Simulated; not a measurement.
# TiO2: magnetic states, part 2 of 2

This session on TiO2 sets out to make a base run at the listed cell, then find which magnetic order is lowest.

DFT PBE, scalar-relativistic, plane waves, PAW for the base; runs at other levels say so in their headings and inputs. Steps at another level of theory say so in their titles or inputs.

### 7 Magnetic start with U = 1 eV: large parallel starting moments

File input.yaml:

```yaml
crystal:
  lattice:
    - [-4.3507577183, 4.3507577183, 1.8875555959]
    - [4.3507577183, -4.3507577183, 1.8875555959]
    - [4.3507577183, 4.3507577183, -1.8875555959]
  atoms:
    - { symbol: Ti, position: [0.2922817025, 0.0028552475, 0.29513695], spin: 2.5 }
    - { symbol: Ti, position: [0.0028552475, 0.7077182975, 0.710573545], spin: 2.5 }
    - { symbol: Ti, position: [0.9971447525, 0.2922817025, 0.289426455], spin: 2.5 }
    - { symbol: Ti, position: [0.7077182975, 0.9971447525, 0.70486305], spin: 2.5 }
    - { symbol: O, position: [0.4988638225, 0.150784715, 0.6496485375] }
    - { symbol: O, position: [0.1616620125, 0.840397405, 0.0020594175] }
    - { symbol: O, position: [0.150784715, 0.5011361775, 0.6519208925] }
    - { symbol: O, position: [0.159602595, 0.1616620125, 0.3212646075] }
    - { symbol: O, position: [0.840397405, 0.8383379875, 0.6787353925] }
    - { symbol: O, position: [0.849215285, 0.4988638225, 0.3480791075] }
    - { symbol: O, position: [0.8383379875, 0.159602595, 0.9979405825] }
    - { symbol: O, position: [0.5011361775, 0.849215285, 0.3503514625] }
basis:
  ecutwfc: 420
kpoints:
  mp_grid: { grid: [8, 8, 8] }
hamiltonian:
  xc: pbe
  hubbard: { sites: [{ species: Ti, l: d, u_eff: 1.0 }] }
scf:
  occupations: { method: gaussian, width: 0.05 }
output:
  forces: true
  stress: true
  eigenvalues: true
  populations: true
magnetization:
  spin_polarized: true
```

Launch:

```
> dft run input.yaml --threads 4 --pin off --max-ram 9216MiB --backend cpu --events-out ev --progress --plain --runs-dir out
```

Standard output:

```text
Warning: where an SCF of this run starts from atoms to list the orders of its open shells, Ti (sites 0, 1, 2, 3, from 0) starts with 2.00 μB on its 3d shell, in the place of the 2.50 μB that the deck gives it: its open shells can hold no more by Hund's first rule. To start from spheres of the given moment, type scf.initial_density.shell_occupations: []
Warning: RAYON_NUM_THREADS=4 ignored (pool sized by the plan → 4); use --threads N
Ti: projections on atomic orbitals take those of the free atom [Ne] 3s2 3p6 3d2 4s2, of charge +0.00 (hamiltonian.pseudopotentials.projection_atoms); the dataset's partial waves leave at most 4.1e-7 of an orbital's norm unspanned inside its sphere
O: projections on atomic orbitals take those of the free atom [He] 2s2 2p4, of charge +0.00 (hamiltonian.pseudopotentials.projection_atoms); the dataset's partial waves leave at most 1.9e-8 of an orbital's norm unspanned inside its sphere
Engine: dft, aarch64-unknown-linux-gnu
Pseudopotentials: kind: paw
Pseudopotential: Ti, paw, valence charge 12, recommended cutoff 420 eV (normal), Ti.paw
Pseudopotential: O, paw, valence charge 6, recommended cutoff 420 eV (normal), O.paw
Functional definition: PBE
  parameter kappa = 0.804
  parameter beta = 0.06672455060314922
  exchange = pbe_x(kappa = kappa, mu = beta*pi^2/3)
  correlation = pbe_c(beta = beta)
Crystal: 12 atoms, lattice volume = 142.919 Å³
Basis set: ecut = 420 eV, 2795 PW (Γ), exchange–correlation on 90×90×90 points (8 copies of the dense FFT grid, shifted against one another)
Bands: 65, of which v1, the nominal top of the filled ones, is band 48 counted from 1 (47 counted from 0)
Symmetry: 8 space group operations
Space group: I4/m (ITA 87), of the structure as read, at distance tolerance 5.2e-5 Å
Magnetic group: BNS 87.75 (UNI 735), of the structure as read, at distance tolerance 5.2e-5 Å
k-points: 78 of 512
Non-local potential: Ti, projectors of the file, l = 0: 3, l = 1: 2, l = 2: 3, l = 3: 1
Non-local potential: O, projectors of the file, l = 0: 2, l = 1: 2, l = 2: 1
PAW form: soft (Blöchl's): semilocal exchange-correlation on the pseudo side does not see the compensation charge
PAW one-centre angular grid: Ti, 590 points (default); XC on 64 Gauss nodes
PAW one-centre angular grid: O, 110 points (default); XC on 64 Gauss nodes
Initial density: superposition of atomic densities (chi_scale 0.1, normalization cell, long waves kept (reshape's long-wave potential 0.09 eV rms))
Starting moments: Σ|m| = 10 μB on 4 of 12 sites
Initial wavefunctions: pseudopotential atomic-orbital guess
Functional: x = pbe(κ = 0.804, μ = 0.2195149727645171), c = pbe(β = 0.06672455060314922)
SCF iter   1: F=—  HF=-14546.714083 eV  |F-HF|=—  |Δ(HF+E_count)|=         —  Δρ=1.12e-1 (↑1.03e-1 ↓1.12e-1)  dr2=5.88e0  dr2_m=1.39e1  M=0.000 μB ∫|m|=2.915 μB  β_m=0.30  ethr=3.10e-3  ⟨swp⟩=5.7  Hψ=38636  notcnv=0
preconditioner: auto → Resta (q_TF=auto, 2.553 Å⁻¹)  ε∞=6.5  [insulator: Δε(μ)=0.543 eV  Ē_g=10.620 eV  σ=0.050 eV  W_gap=1.00  n_scr=44 (ndim 8)  ℏωp=24.8 eV  f_vac=0.049  D(μ)=0.00/eV (n_scr^D=0)  ε∞_Penn≈6.5]
spin=Collinear: Resta preconditioning applied to the charge; magnetization (m = ρ↑ − ρ↓) channel mixes plain (no charge-response kernel on spin).
SCF iter   2: F=—  HF=-14548.504600 eV  |F-HF|=—  |Δ(HF+E_count)|=    1.79e0  Δρ=8.23e-2 (↑7.16e-2 ↓8.23e-2)  dr2=2.61e0  dr2_m=7.28e0  M=0.000 μB ∫|m|=2.499 μB  β_m=0.30  ethr=3.10e-3  ⟨swp⟩=3.0  Hψ=17441  notcnv=0  defer=1607
SCF iter   3: F=—  HF=-14549.479111 eV  |F-HF|=—  |Δ(HF+E_count)|=   9.75e-1  Δρ=5.77e-2 (↑5.46e-2 ↓5.77e-2)  dr2=7.01e-1  dr2_m=3.98e0  M=0.000 μB ∫|m|=1.985 μB  β_m=0.30  ethr=2.72e-3  ⟨swp⟩=2.0  Hψ=12604  notcnv=0  defer=1607
SCF iter   4: F=—  HF=-14550.128476 eV  |F-HF|=—  |Δ(HF+E_count)|=   6.49e-1  Δρ=4.28e-2 (↑4.28e-2 ↓3.99e-2)  dr2=1.18e-1  dr2_m=2.21e0  M=0.000 μB ∫|m|=1.564 μB  β_m=0.30  ethr=7.30e-4  ⟨swp⟩=2.4  Hψ=16546  notcnv=0  defer=1591
SCF iter   5: F=—  HF=-14550.530050 eV  |F-HF|=—  |Δ(HF+E_count)|=   4.02e-1  Δρ=3.18e-2 (↑3.18e-2 ↓2.96e-2)  dr2=4.26e-2  dr2_m=1.23e0  M=0.000 μB ∫|m|=1.262 μB  β_m=0.30  ethr=1.23e-4  ⟨swp⟩=2.0  Hψ=13416  notcnv=0  defer=1586
SCF iter   6: F=—  HF=-14550.770648 eV  |F-HF|=—  |Δ(HF+E_count)|=   2.41e-1  Δρ=2.33e-2 (↑2.25e-2 ↓2.33e-2)  dr2=1.03e-2  dr2_m=6.84e-1  M=0.000 μB ∫|m|=1.032 μB  β_m=0.30  ethr=4.44e-5  ⟨swp⟩=2.0  Hψ=15258  notcnv=0  defer=1586
SCF iter   7: F=—  HF=-14550.903971 eV  |F-HF|=—  |Δ(HF+E_count)|=   1.33e-1  Δρ=1.76e-2 (↑1.76e-2 ↓1.70e-2)  dr2=2.65e-3  dr2_m=3.92e-1  M=0.000 μB ∫|m|=0.834 μB  β_m=0.30  ethr=1.07e-5  ⟨swp⟩=2.0  Hψ=14958  notcnv=0  defer=1586
SCF iter   8: F=—  HF=-14550.979624 eV  |F-HF|=—  |Δ(HF+E_count)|=   7.57e-2  Δρ=1.31e-2 (↑1.31e-2 ↓1.31e-2)  dr2=4.84e-4  dr2_m=2.26e-1  M=0.000 μB ∫|m|=0.679 μB  β_m=0.30  ethr=2.76e-6  ⟨swp⟩=2.9  Hψ=17771  notcnv=0  defer=1586
Mixer restart at iter 8: flushing history
spin-set hold released at iteration 8 (site moments contracting): the magnetisation degrees of freedom join the quasi-Newton model from the next iteration; the mixer history was flushed
SCF iter   9: F=—  HF=-14551.022437 eV  |F-HF|=—  |Δ(HF+E_count)|=   4.28e-2  Δρ=1.01e-2 (↑1.01e-2 ↓1.00e-2)  dr2=3.23e-4  dr2_m=1.33e-1  M=0.000 μB ∫|m|=0.553 μB  β_m=0.65  ethr=5.04e-7  ⟨swp⟩=2.3  Hψ=16036  notcnv=0  defer=1586
SCF iter  10: F=—  HF=-14551.088137 eV  |F-HF|=—  |Δ(HF+E_count)|=   6.57e-2  Δρ=1.59e-3 (↑1.19e-3 ↓1.59e-3)  dr2=3.52e-4  dr2_m=2.49e-3  M=0.000 μB ∫|m|=0.095 μB  β_m=0.82  ethr=3.37e-7  ⟨swp⟩=3.8  Hψ=23167  notcnv=0  defer=1586
SCF iter  11: F=—  HF=-14551.090102 eV  |F-HF|=—  |Δ(HF+E_count)|=   1.96e-3  Δρ=1.05e-3 (↑1.05e-3 ↓4.89e-4)  dr2=3.14e-3  dr2_m=1.41e-4  M=0.000 μB ∫|m|=0.024 μB  β_m=0.68  ethr=3.37e-7  ⟨swp⟩=2.5  Hψ=18065  notcnv=0  defer=1586
SCF iter  12: F=—  HF=-14551.089652 eV  |F-HF|=—  |Δ(HF+E_count)|=   4.50e-4  Δρ=3.62e-4 (↑1.18e-4 ↓3.62e-4)  dr2=2.26e-4  dr2_m=4.29e-5  M=0.000 μB ∫|m|=0.013 μB  β_m=0.64  ethr=3.37e-7  ⟨swp⟩=2.4  Hψ=16208  notcnv=0  defer=1586
SCF iter  13: F=—  HF=-14551.089647 eV  |F-HF|=—  |Δ(HF+E_count)|=   5.13e-6  Δρ=6.91e-5 (↑4.13e-5 ↓6.91e-5)  dr2=9.11e-6  dr2_m=2.12e-6  M=0.000 μB ∫|m|=0.003 μB  β_m=0.64  ethr=2.36e-7  ⟨swp⟩=2.1  Hψ=11624  notcnv=0  defer=1586
SCF iter  14: F=—  HF=-14551.089648 eV  |F-HF|=—  |Δ(HF+E_count)|=   1.06e-6  Δρ=2.02e-5 (↑1.07e-5 ↓2.02e-5)  dr2=1.16e-6  dr2_m=2.09e-7  M=0.000 μB ∫|m|=0.001 μB  β_m=0.76  ethr=9.49e-9  ⟨swp⟩=2.0  Hψ=14428  notcnv=0  defer=1586
SCF iter  15: F=—  HF=-14551.089649 eV  |F-HF|=—  |Δ(HF+E_count)|=   9.38e-7  Δρ=3.44e-6 (↑3.44e-6 ↓2.96e-6)  dr2=1.65e-7  dr2_m=3.13e-9  M=0.000 μB ∫|m|=0.000 μB  β_m=0.88  ethr=1.21e-9  ⟨swp⟩=2.0  Hψ=12766  notcnv=0  defer=1586
iter 16 did not close the SCF: its close was put off for a magnetic moment that had not settled (scf_convergence_deferred on its scf_iter line)
SCF iter  16: F=-14551.089649 eV  HF=-14551.089649 eV  |F-HF|=4.47e-9  |Δ(HF+E_count)|=   1.54e-7  Δρ=1.52e-6 (↑1.52e-6 ↓1.23e-6)  dr2=1.58e-8  dr2_m=1.08e-9  M=0.000 μB ∫|m|=0.000 μB  β_m=0.94  ethr=1.04e-10  ⟨swp⟩=10.5  Hψ=40504  notcnv=0
iter 17 did not close the SCF: its close was put off for a magnetic moment that had not settled (scf_convergence_deferred on its scf_iter line)
SCF iter  17: F=-14551.089649 eV  HF=-14551.089649 eV  |F-HF|=1.75e-10  |Δ(HF+E_count)|=   9.62e-9  Δρ=4.29e-7 (↑3.71e-7 ↓4.29e-7)  dr2=2.76e-10  dr2_m=1.52e-10  M=0.000 μB ∫|m|=0.000 μB  β_m=0.97  ethr=1.65e-11  ⟨swp⟩=1.4  Hψ=23566  notcnv=0
SCF iter  18: F=-14551.089649 eV  HF=-14551.089649 eV  |F-HF|=1.82e-11  |Δ(HF+E_count)|=  2.95e-10  Δρ=9.66e-8 (↑9.66e-8 ↓8.83e-8)  dr2=2.69e-11  dr2_m=5.55e-12  M=0.000 μB ∫|m|=0.000 μB  ethr=1.00e-12  ⟨swp⟩=1.0  Hψ=23081  notcnv=0
SCF 1 converged in 18 iterations: F = -14551.089649 eV  dr2 = 2.69e-11
Bands: 66, of which v1, the nominal top of the filled ones, is band 48 counted from 1 (47 counted from 0)
Symmetry: 1 space group operations
k-points: 260 of 512 (time reversal used)
Starting moments: Σ|m| = 12 μB on 4 of 12 sites
SCF iter   1: F=—  HF=-14548.751475 eV  |F-HF|=—  |Δ(HF+E_count)|=         —  Δρ=7.73e-2 (↑6.71e-2 ↓7.73e-2)  dr2=5.86e0  dr2_m=5.64e0  M=0.000 μB ∫|m|=2.605 μB  β_m=0.30  ethr=3.10e-3  ⟨swp⟩=6.0  Hψ=132228  notcnv=0
preconditioner: auto → Resta (q_TF=auto, 2.553 Å⁻¹)  ε∞=6.4  [insulator: Δε(μ)=0.661 eV  Ē_g=10.712 eV  σ=0.050 eV  W_gap=1.00  n_scr=44 (ndim 8)  ℏωp=24.8 eV  f_vac=0.049  D(μ)=0.00/eV (n_scr^D=0)  ε∞_Penn≈6.4]
spin=Collinear: Resta preconditioning applied to the charge; magnetization (m = ρ↑ − ρ↓) channel mixes plain (no charge-response kernel on spin).
SCF iter   2: F=—  HF=-14549.566896 eV  |F-HF|=—  |Δ(HF+E_count)|=   8.15e-1  Δρ=5.62e-2 (↑4.59e-2 ↓5.62e-2)  dr2=2.59e0  dr2_m=2.94e0  M=0.000 μB ∫|m|=2.237 μB  β_m=0.61  ethr=3.10e-3  ⟨swp⟩=3.0  Hψ=59666  notcnv=0  defer=5016
SCF iter   3: F=—  HF=-14551.250997 eV  |F-HF|=—  |Δ(HF+E_count)|=    1.68e0  Δρ=2.87e-2 (↑2.87e-2 ↓9.75e-3)  dr2=1.89e0  dr2_m=2.00e-1  M=0.000 μB ∫|m|=0.791 μB  β_m=0.55  ethr=2.70e-3  ⟨swp⟩=3.0  Hψ=52657  notcnv=0  defer=5016
SCF iter   4: F=—  HF=-14551.025095 eV  |F-HF|=—  |Δ(HF+E_count)|=   2.26e-1  Δρ=8.73e-3 (↑6.17e-3 ↓8.73e-3)  dr2=1.15e-1  dr2_m=5.52e-2  M=0.000 μB ∫|m|=0.460 μB  β_m=0.72  ethr=1.97e-3  ⟨swp⟩=2.6  Hψ=55961  notcnv=0  defer=5064
SCF iter   5: F=—  HF=-14551.076833 eV  |F-HF|=—  |Δ(HF+E_count)|=   5.17e-2  Δρ=4.75e-3 (↑4.75e-3 ↓3.79e-3)  dr2=6.82e-2  dr2_m=8.89e-3  M=0.000 μB ∫|m|=0.164 μB  β_m=0.72  ethr=1.19e-4  ⟨swp⟩=2.0  Hψ=49166  notcnv=0  defer=5064
SCF iter   6: F=—  HF=-14551.082389 eV  |F-HF|=—  |Δ(HF+E_count)|=   5.56e-3  Δρ=1.03e-3 (↑8.96e-4 ↓1.03e-3)  dr2=7.20e-3  dr2_m=3.93e-4  M=0.000 μB ∫|m|=0.015 μB  β_m=0.78  ethr=7.10e-5  ⟨swp⟩=2.0  Hψ=50178  notcnv=0  defer=5064
SCF iter   7: F=—  HF=-14551.087000 eV  |F-HF|=—  |Δ(HF+E_count)|=   4.61e-3  Δρ=3.29e-4 (↑3.29e-4 ↓3.10e-4)  dr2=1.32e-3  dr2_m=3.41e-5  M=0.000 μB ∫|m|=0.010 μB  β_m=0.89  ethr=7.50e-6  ⟨swp⟩=2.0  Hψ=43359  notcnv=0  defer=5064
an SCF from ferromagnetic starting moments (3.00, 3.00, 3.00, 3.00, 0.00, 0.00, 0.00, 0.00, 0.00, 0.00, 0.00, 0.00 Bohr magnetons, atom by atom) was given up at its iteration 7, 2.65 meV above the state that the run had reached, since its moments had collapsed: that state stands; the SCF set out from the atoms and, under a Hubbard term, can stand on another filling of the shells than the run's state, so that by this SCF it is not known whether that order lies lower
WARN: the starting moments were not kept: the SCF closed with an absolute magnetisation of 3.1e-6 μB, where they sum to 10 μB in size (4 sites). That is at most 0.1 of that sum. Measured as dr2_m measures the in/out step, that magnetisation stands 1.4e-12 eV from none, at or under the dr2_threshold of 1.0e-7 eV: it is no larger than a step whose dr2_m would equal this threshold. The system may hold no moment; this SCF shows only that its start led to no more than that. To try another start: raise the starting moments (crystal.atoms[].spin, magnetization.per_species, magnetization.initial_magnetization, or on a non-collinear deck that types none of these the spinor_matrix: blocks that start its atoms; where the total moment is fixed, keep their sum and leave initial_magnetization as it is; typed ones take the place of any that the run laid by itself, positive ones on a crystal's lanthanoids without a Hubbard term where scf.initial_density.shell_occupations: [] is typed) or, if the notice of its spin-set hold's release reads "site moments contracting" or "site moments show no strong build", lengthen the hold (scf.mixing.spin_hold: { on: { confirm: 4 } }). Each may lead to a state that holds a moment. A second SCF, from the converged charge density, with the starting moments and any scf.initial_density.shell_occupations laid on it anew, would have followed, and was not run: the deck does not ask for one (magnetization.retry_lost_moments is false, the default). To let it run, set magnetization.retry_lost_moments: true and run the deck again, where that key's refused combinations let it; where memory then withholds it, that run's warning says so.
SCF converged after 18 iterations
Magnetization: 0.0000 μB (48.0000 up, 48.0000 down)
Absolute magnetization: 0.0000 μB (∫|ρ↑−ρ↓|, with the PAW one-centre terms)
Spin contamination: 0.0000 ħ² per cell (⟨S²⟩ above its minimum at these occupations)
Per-site moments (μB) at R_I (Å): [(6.945545303025046e-8, 0.742778093626125), (6.945545294953507e-8, 0.7427780936261248), (6.945545283258666e-8, 0.7427780936261252), (6.945545303467137e-8, 0.7427780936261249), (-3.5221560342305775e-7, 0.8051152481665692), (6.826065754003636e-8, 0.7427780936261248), (-3.5221560344735436e-7, 0.8051152481665692), (6.826065752139194e-8, 0.742778093626125), (6.826065751152249e-8, 0.7427780936261249), (-3.522156034074932e-7, 0.8051152481665692), (6.826065749398737e-8, 0.7427780936261252), (-3.522156033707136e-7, 0.8051152481665692)]
Free energy (F): -14551.089649 eV
Harris-Foulkes:  -14551.089649 eV  (|F-HF|=1.82e-11)
Internal energy: -14551.089649 eV  (E = F + TS)
E sigma→0 (E₀):  -14551.089649 eV
Fermi energy:    7.774365 eV
--- Per-component energies (eV) ---
  E_band       = -967.655480
  E_kinetic    = 2493.971141
  E_local      = -7973.165921  (includes V_loc(G=0)·N_el)
  E_nonlocal   = 394.078365
  E_hartree    = 3157.487719
  E_xc         = -984.569371
  E_vxc        = -1246.650521  (∫ρ·V_xc dr)
  E_hubbard    = 3.465377  (on-site DFT+U / exact-exchange correction)
  E_vhub       = 2.394085  (the Hubbard potential's part of the band-sum identity)
  E_paw        = -5445.074810  (= ΣΔE_a)
  E_vpaw       = -953.278054  (= ΣTr[D̂ρ^β])
  E_aug_tail   = 0.020267  (compensation charges beyond the density's cutoff)
  E_ewald      = -6197.302418
  E_smearing   = -0.000000  (= −TS)
  E_closure    = 0.000000  (closes the sum)
  Σ components = -14551.089649   (vs F -14551.089649, Δ=0.00e0)
--- Forces (eV/Å), atoms counted from 1 ---
  atom   1  Ti     0.02215357    -0.19413812     0.00000000
  atom   2  Ti     0.19413812     0.02215357     0.00000000
  atom   3  Ti    -0.19413812    -0.02215357     0.00000000
  atom   4  Ti    -0.02215357     0.19413812    -0.00000000
  atom   5  O      0.06026876     0.01361289     0.00000000
  atom   6  O     -0.01094432    -0.04469286     0.00000000
  atom   7  O     -0.01361289     0.06026876     0.00000000
  atom   8  O     -0.04469286     0.01094432     0.00000000
  atom   9  O      0.04469286    -0.01094432     0.00000000
  atom  10  O      0.01361289    -0.06026876     0.00000000
  atom  11  O      0.01094432     0.04469286    -0.00000000
  atom  12  O     -0.06026876    -0.01361289     0.00000000
  max |Σ_I F_I| component: 6.07e-17 eV/Å
--- Stress (GPa, compression-positive) ---
        3.624784       0.000000       0.000000
       -0.000000       3.624784       0.000000
        0.000000       0.000000       4.468701
  P = ⅓ Tr σ = 3.9061 GPa (39.061 kbar)
--- Band table (eV; the first three rows and the last of 156) ---
  k-point 0 ↑: bands = ["-49.6856", "-49.6656", "-49.6656", "-49.6504", "-26.1096", "-26.0905", "-26.0695", "-26.0695", "-25.9430", "-25.9085", "-25.8954", "-25.8954", "-25.8839", "-25.8839", "-25.8574", "-25.8515", "-11.0163", "-10.0642", "-10.0642", "-9.7948", "-9.3837", "-9.3076", "-9.0743", "-9.0743", "2.2490", "2.5101", "2.7132", "2.9710", "2.9710", "3.1916", "3.7185", "3.7202", "4.0970", "4.0970", "4.1295", "4.1295", "4.8568", "4.8568", "4.9410", "5.2658", "5.4732", "5.4732", "5.5132", "5.7102", "5.9340", "5.9340", "5.9373", "6.2014", "8.6524", "10.0162", "10.0162", "10.0561", "10.3798", "10.3798", "10.8206", "11.1406", "11.5044", "11.6288", "11.6288", "11.7134", "12.2774", "12.2961", "12.2961", "12.4967", "12.8113"]
  k-point 1 ↑: bands = ["-49.6853", "-49.6659", "-49.6654", "-49.6507", "-26.1064", "-26.0875", "-26.0684", "-26.0630", "-25.9436", "-25.9126", "-25.8960", "-25.8948", "-25.8914", "-25.8835", "-25.8604", "-25.8510", "-11.0022", "-10.0687", "-10.0541", "-9.7960", "-9.3906", "-9.3184", "-9.0831", "-9.0696", "2.2653", "2.5089", "2.6568", "2.9533", "3.0996", "3.1894", "3.6213", "3.6774", "4.1169", "4.1267", "4.1348", "4.2528", "4.8407", "4.8517", "4.8841", "5.2859", "5.3953", "5.5130", "5.5172", "5.7094", "5.8560", "5.9139", "5.9536", "6.2423", "8.7126", "9.9681", "9.9832", "10.0467", "10.3743", "10.5029", "10.7980", "11.2116", "11.4392", "11.6253", "11.6364", "11.7347", "12.1824", "12.2031", "12.2966", "12.4759", "12.8533"]
  k-point 2 ↑: bands = ["-49.6846", "-49.6668", "-49.6648", "-49.6513", "-26.1011", "-26.0819", "-26.0593", "-26.0444", "-25.9449", "-25.9263", "-25.9124", "-25.8972", "-25.8935", "-25.8823", "-25.8670", "-25.8497", "-10.9665", "-10.0810", "-10.0289", "-9.7990", "-9.4164", "-9.3332", "-9.1052", "-9.0608", "2.3069", "2.5062", "2.6077", "2.9091", "3.1866", "3.3382", "3.5010", "3.5804", "4.0874", "4.1481", "4.1921", "4.5082", "4.7740", "4.8020", "4.8404", "5.2150", "5.3320", "5.5270", "5.5763", "5.7057", "5.7151", "5.9020", "5.9627", "6.2700", "8.8794", "9.8440", "9.8783", "10.1298", "10.4058", "10.7168", "10.7459", "11.3022", "11.3592", "11.6195", "11.6441", "11.7651", "11.9605", "12.0194", "12.2942", "12.4329", "12.9011"]
  k-point 77 ↓: bands = ["-49.6814", "-49.6663", "-49.6663", "-49.6543", "-26.0175", "-26.0175", "-26.0167", "-26.0137", "-25.9952", "-25.9504", "-25.9411", "-25.9411", "-25.9376", "-25.8952", "-25.8952", "-25.8446", "-10.8125", "-10.0163", "-10.0163", "-9.8141", "-9.4351", "-9.4351", "-9.2741", "-9.0248", "2.4608", "2.4934", "2.6820", "2.8801", "2.8801", "3.4031", "3.8735", "4.0151", "4.0819", "4.0819", "4.3576", "4.3576", "4.6125", "4.8391", "4.8391", "4.8692", "5.2126", "5.2907", "5.5609", "5.5609", "5.6386", "5.7257", "5.7257", "6.8963", "9.8718", "9.8718", "9.8878", "10.0999", "10.3887", "10.6257", "10.7325", "10.7325", "11.5401", "11.5666", "11.5666", "11.8420", "11.8420", "11.8980", "11.9066", "12.0178", "12.8811"]
Occupation matrices written to <dir>
--- Löwdin populations: 12 sites ---
  site symbol       q [e]    m [muB]
     0     Ti     10.6391     0.0000
     1     Ti     10.6391     0.0000
     2     Ti     10.6391     0.0000
     3     Ti     10.6391     0.0000
     4      O      6.7248    -0.0000
     5      O      6.5543     0.0000
     6      O      6.7248    -0.0000
     7      O      6.5543     0.0000
     8      O      6.5543     0.0000
     9      O      6.7248    -0.0000
    10      O      6.5543     0.0000
    11      O      6.7248    -0.0000
  spilling = 0.003410 (of n_electrons = 96.000000)
```

Run time: 4.4 min. Hardware: 4 threads of Arm Neoverse N1, shared host; peak memory 3.8 GiB.

Result: -1212.5908 eV/atom at zero smearing, pressure 3.91 GPa, largest force 0.195 eV/Å and a gap of 1.76 eV on the mesh. The moments have vanished. The log warns that the starting moments were lost.

### 8 What came out

The summary covers parts 1 to 2.

| quantity | value |
| --- | --- |
| base run | pressure 3.2 GPa, largest force 0.19 eV/Å, gap on the mesh 1.64 eV |
| magnetic state | non-magnetic from all starts in the table |
| large parallel starting moments with U = 1 eV | pressure 3.9 GPa, gap on the mesh 1.76 eV, moments lost |

What this shows: No start in the table keeps a moment.
